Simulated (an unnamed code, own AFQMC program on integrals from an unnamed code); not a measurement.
# GaB2H (singlet): quantum Monte Carlo beside coupled cluster at scale of all distances = 2.002, cc-pVDZ, part 2 of 2

unnamed code, Gaussian basis, and an in-house AFQMC program on its integrals; all values are calculated; cc-pVDZ, frozen cores. The steps go on from the part before.

**12. CCSD(T) on UHF**

Input file in.yaml:

```yaml
crystal:
  periodic: [false, false, false]
  atoms:
    - {symbol: B, position_ang: [0.000000, -1.519970, 2.920412]}
    - {symbol: B, position_ang: [0.000000, 1.519970, 2.920412]}
    - {symbol: Ga, position_ang: [0.000000, 0.000000, -0.848557]}
    - {symbol: H, position_ang: [0.000000, 0.000000, -3.949839]}
basis:
  gaussian: {orbitals: cc-pVDZ}
magnetization: {spin_polarized: true, initial_magnetization: 0}
correlation: {method: ccsd_t, electrons: outside_noble_gas, hamiltonian_folder: ham}
```

Launch:

```sh
dft run in.yaml --threads 1 --pin off --events-out ev --progress --plain --max-ram 1382MiB
```

The log of the run, cut to the lines that bear on the results:

```text
Functional definition: HF
  name "HF"
  cite "Fock, Z. Phys. 61, 126 (1930) doi:10.1007/BF01340294"
  parent pbe
[...]
632 factors; integrals over basis functions are off by at most 7.7e-4 eV
[...]
mean field -53681.57036656 eV, -1972.7613242960 hartree, gradient 2.2e-6 eV, S^2 1.912842; 110 other end points of the search recorded, 0 dependent functions left out
determinant -53681.57036656 eV, -1972.7613242960 hartree, with singles and doubles -53686.27880162 eV, -1972.9343560927 hartree
determinant -53681.56855467 eV, -1972.7612577102 hartree, with singles and doubles -53686.29619815 eV, -1972.9349954034 hartree
determinant -53681.56554621 eV, -1972.7611471513 hartree, with singles and doubles -53686.27698430 eV, -1972.9342893076 hartree
determinant -53681.50004452 eV, -1972.7587400084 hartree, with singles and doubles -53686.16618808 eV, -1972.9302176215 hartree
[...]
determinant -53678.53148693 eV, -1972.6496475292 hartree, with singles and doubles -53684.88842067 eV, -1972.8832605354 hartree
determinant -53678.49774705 eV, -1972.6484076117 hartree, with singles and doubles -53685.62158901 eV, -1972.9102039748 hartree
determinant -53678.18376884 eV, -1972.6368691251 hartree, with no singles and doubles
16 core orbitals not correlated: weight in the atoms' cores, before any rotation towards them, 1.000 or more for the frozen orbitals, at most 0.000 for the correlated occupied ones
reference -53680.51757682 eV, -1972.7226349865 hartree; 5, 5 occupied and 39, 39 virtual orbitals, 632 factors
second order -3.61759455 eV of doubles, -0.00000000 eV of singles
cycle   1  -5.92018128 eV  change   -7.8e-7 eV  update   5.5e-6
[...]
cycle  11  -5.92022476 eV  change   -1.7e-6 eV  update   1.6e-6
perturbative correction -0.46929426 eV, -0.0172462458 hartree
WARN: the results are in doubt because among natural orbitals full CI differs from the method by +0.108 eV
Total energy: -53686.90709584 eV, -1972.9574454793 hartree
In doubt: among natural orbitals full CI differs from the method by +0.108 eV
```

It took 4 min on 1 thread of AMD EPYC 9R45 (Zen 5), shared host.

From the report: ⟨S²⟩ of the determinant 1.694 (pure singlet: 0.00); correlation -6.3895 eV; T1 0.200; largest double amplitude 0.24. The determinant of CCSD(T) (⟨S²⟩ 1.69) is far from a pure spin state, so its energy mixes those of several spin states; high orders of coupled cluster remove much of that, low ones don't. The program marks this result as in doubt; its last lines say why.

This run also writes the integrals to the folder ham.

**13. CCSDT(Q) on UHF**

in.yaml: that of step 12 with these lines changed.

```diff
@@ -10,2 +10,2 @@
 magnetization: {spin_polarized: true, initial_magnetization: 0}
-correlation: {method: ccsd_t, electrons: outside_noble_gas, hamiltonian_folder: ham}
+correlation: {method: ccsdt_q, electrons: outside_noble_gas}
```

Same command.

The log of the run, cut to the lines that bear on the results:

```text
Functional definition: HF
  name "HF"
  cite "Fock, Z. Phys. 61, 126 (1930) doi:10.1007/BF01340294"
  parent pbe
[...]
1146 factors; integrals over basis functions are off by at most 1.2e-7 eV
[...]
mean field -53681.57038788 eV, -1972.7613250792 hartree, gradient 2.5e-6 eV, S^2 1.912843; 108 other end points of the search recorded, 0 dependent functions left out
determinant -53681.57038788 eV, -1972.7613250792 hartree, with singles and doubles -53686.27882580 eV, -1972.9343569813 hartree
determinant -53681.56857553 eV, -1972.7612584768 hartree, with singles and doubles -53686.29621969 eV, -1972.9349961950 hartree
determinant -53681.56557306 eV, -1972.7611481378 hartree, with singles and doubles -53686.27701319 eV, -1972.9342903690 hartree
determinant -53681.50006368 eV, -1972.7587407127 hartree, with singles and doubles -53686.16620165 eV, -1972.9302181201 hartree
[...]
determinant -53678.63422347 eV, -1972.6534230273 hartree, with singles and doubles -53685.33328025 eV, -1972.8996088233 hartree
determinant -53678.53151058 eV, -1972.6496483984 hartree, with singles and doubles -53684.88846625 eV, -1972.8832622104 hartree
determinant -53678.49775672 eV, -1972.6484079670 hartree, with singles and doubles -53685.62161290 eV, -1972.9102048528 hartree
determinant -53678.18379993 eV, -1972.6368702676 hartree, with no singles and doubles
16 core orbitals not correlated: weight in the atoms' cores, before any rotation towards them, 1.000 or more for the frozen orbitals, at most 0.000 for the correlated occupied ones
reference -53680.51759819 eV, -1972.7226357717 hartree; 5, 5 occupied and 39, 39 virtual orbitals, 1146 factors
second order -3.61760211 eV of doubles, -0.00000000 eV of singles
cycle   1  -4.65895800 eV  change    -1.0e0 eV  update   1.5e-1
[...]
cycle  70  -6.38908362 eV  change   -6.9e-7 eV  update   4.7e-7
perturbative correction -0.03795238 eV, -0.0013947241 hartree
Total energy: -53686.94463418 eV, -1972.9588249880 hartree
```

Run time: 5.9 min. Hardware: 1 thread of AMD EPYC 9R45 (Zen 5), shared host; peak memory 0.58 GiB.

From the report: ⟨S²⟩ of the determinant 1.694 (pure singlet: 0.00); correlation -6.4270 eV; T1 0.149; largest double amplitude 0.26. The determinant of CCSDT(Q) (⟨S²⟩ 1.69) is far from a pure spin state, so its energy mixes those of several spin states; high orders of coupled cluster remove much of that, low ones don't.

**14. Phaseless AFQMC, CISD trial on UHF**

It reads the integrals that the CCSD(T) run on this determinant wrote.

Launch:

```sh
afqmc ham --method phaseless --trial cisd --walkers 60 --populations 1 --least-time 40 --time-step 0.005 --steps-per-block 50 --equilibration-blocks 40 --max-blocks 300 --target-error 0.00076 --factor-cut 1e-05 --start spin_pure --seed 9059 --release-times 0.24,0.51,0.99,1.62,2.4 --release-step 0.03 --release-every 4 --taylor-order 6
```

The log of the run:

```text
orbitals 44  electrons 5 5  factors 293 of 632
reference energy -1972.72263499 Eh
CCSD correlation -0.21756317 Eh in 42 cycles, weight of the determinant in the CISD state 0.3702
energy of the start -1972.825484 Eh
 block  time / (1/Eh)  mean weight  energy / Eh
     1     0.250  0.9993  -1972.848627
     2     0.500  1.0015  -1972.869623
     3     0.750  1.0004  -1972.885453
     4     1.000  1.0003  -1972.897665
     5     1.250  0.9994  -1972.905530
     6     1.500  0.9984  -1972.916622
     7     1.750  1.0002  -1972.923768
     8     2.000  0.9978  -1972.923964
     9     2.250  1.0005  -1972.927281
    10     2.500  1.0021  -1972.929596
    17     4.250  1.0004  -1972.929036
    25     6.250  1.0000  -1972.944901
    33     8.250  0.9977  -1972.967707
    41    10.250  0.9996  -1972.950726
    49    12.250  1.0026  -1972.941507
    57    14.250  1.0004  -1972.940628
    65    16.250  0.9989  -1972.922600
    73    18.250  0.9996  -1972.923512
    81    20.250  1.0004  -1972.946824
    89    22.250  1.0029  -1972.942137
    97    24.250  1.0005  -1972.958910
   105    26.250  1.0035  -1972.946207
   113    28.250  0.9979  -1972.958550
   121    30.250  1.0003  -1972.927088
   129    32.250  1.0003  -1972.954024
   137    34.250  1.0006  -1972.961172
   145    36.250  1.0016  -1972.943294
   153    38.250  0.9979  -1972.945232
   161    40.250  0.9994  -1972.931887
   169    42.250  0.9984  -1972.932202
   177    44.250  1.0007  -1972.945658
   185    46.250  0.9995  -1972.945006
   193    48.250  1.0004  -1972.943893
   201    50.250  0.9992  -1972.953447
   209    52.250  0.9991  -1972.957406
   217    54.250  1.0011  -1972.938565
   225    56.250  0.9995  -1972.942057
   233    58.250  1.0002  -1972.943255
   241    60.250  0.9993  -1972.944668
   249    62.250  1.0032  -1972.957446
   257    64.250  1.0008  -1972.943035
   265    66.250  1.0010  -1972.950851
   273    68.250  1.0003  -1972.947777
   281    70.250  0.9998  -1972.951638
   289    72.250  1.0004  -1972.939636
   297    74.250  0.9979  -1972.942370
   305    76.250  0.9982  -1972.947990
   313    78.250  0.9988  -1972.939959
   321    80.250  0.9954  -1972.943096
   329    82.250  1.0008  -1972.935368
   337    84.250  0.9980  -1972.941000
blocks merged  error / Eh  count
     1  0.000611  300
     2  0.000757  150
     4  0.000912  75
     8  0.000984  37
    16  0.001069  18
    32  0.001336  9
released: time / (1/Eh)  energy / Eh  error  mean overlap
  0.24  -1972.942802  0.001689  1.0066
  0.51  -1972.945886  0.001732  1.0078
  0.99  -1972.950159  0.002200  1.0219
  1.62  -1972.955540  0.003289  0.9935
  2.40  -1972.956349  0.004339  1.0170
energy -1972.943189 +/- 0.001069 Eh
```

Energy -53686.5192 ± 0.0291 eV. Caveats: constraint bias not in the error; large difference. The error still grows with block length (0.0268 to 0.0364 eV), so the bar may be too small.

**15. AFQMC on the ladder**

On the RHF determinant, counted from CCSDT(Q) (a yardstick, not exact):

```csv
level,energy (eV),from CCSDT(Q) (meV),statistical error (meV)
HF,-53679.3412,+7616.9,
MP2,-53684.0214,+2936.7,
CCSD,-53686.5110,+447.0,
CCSD(T),-53686.8749,+83.2,
CCSDT(Q),-53686.9581,0.0,
"Phaseless AFQMC, CISD trial, step 0.005, 60 walkers",-53686.6154,+342.7,40.9
```

On the UHF determinant, counted from CCSDT(Q) (a yardstick, not exact):

```csv
level,energy (eV),from CCSDT(Q) (meV),statistical error (meV)
HF,-53680.5176,+6427.1,
MP2,-53684.1352,+2809.5,
CCSD,-53686.4378,+506.8,
CCSD(T),-53686.9071,+37.5,
CCSDT(Q),-53686.9446,0.0,
"Phaseless AFQMC, CISD trial, step 0.005, 60 walkers",-53686.5192,+425.5,29.1
```

The functionals' totals stand on their own zeros and serve differences with other points: PBE -53722.646 eV; r2SCAN -53731.157 eV; PBE0 -53723.503 eV; B3LYP -53734.505 eV; wB97M-V -53728.831 eV; B2PLYP -53719.583 eV.

**16. Outcome**

This closing draws on all 2 parts.

```
                                        quantity              value
                    CCSD(T) on RHF from CCSDT(Q)          +83.2 meV
Phaseless AFQMC, CISD trial on RHF from CCSDT(Q)  +342.7 ± 40.9 meV
                    CCSD(T) on UHF from CCSDT(Q)          +37.5 meV
Phaseless AFQMC, CISD trial on UHF from CCSDT(Q)  +425.5 ± 29.1 meV
```

On RHF the phaseless walk with the CISD trial lies +342.7 meV from CCSDT(Q), 8 times its error bar. On UHF the phaseless walk with the CISD trial lies +425.5 meV from CCSDT(Q), 15 times its error bar. Error bars are statistical and leave out the constraint, the time step and what remains of the start.
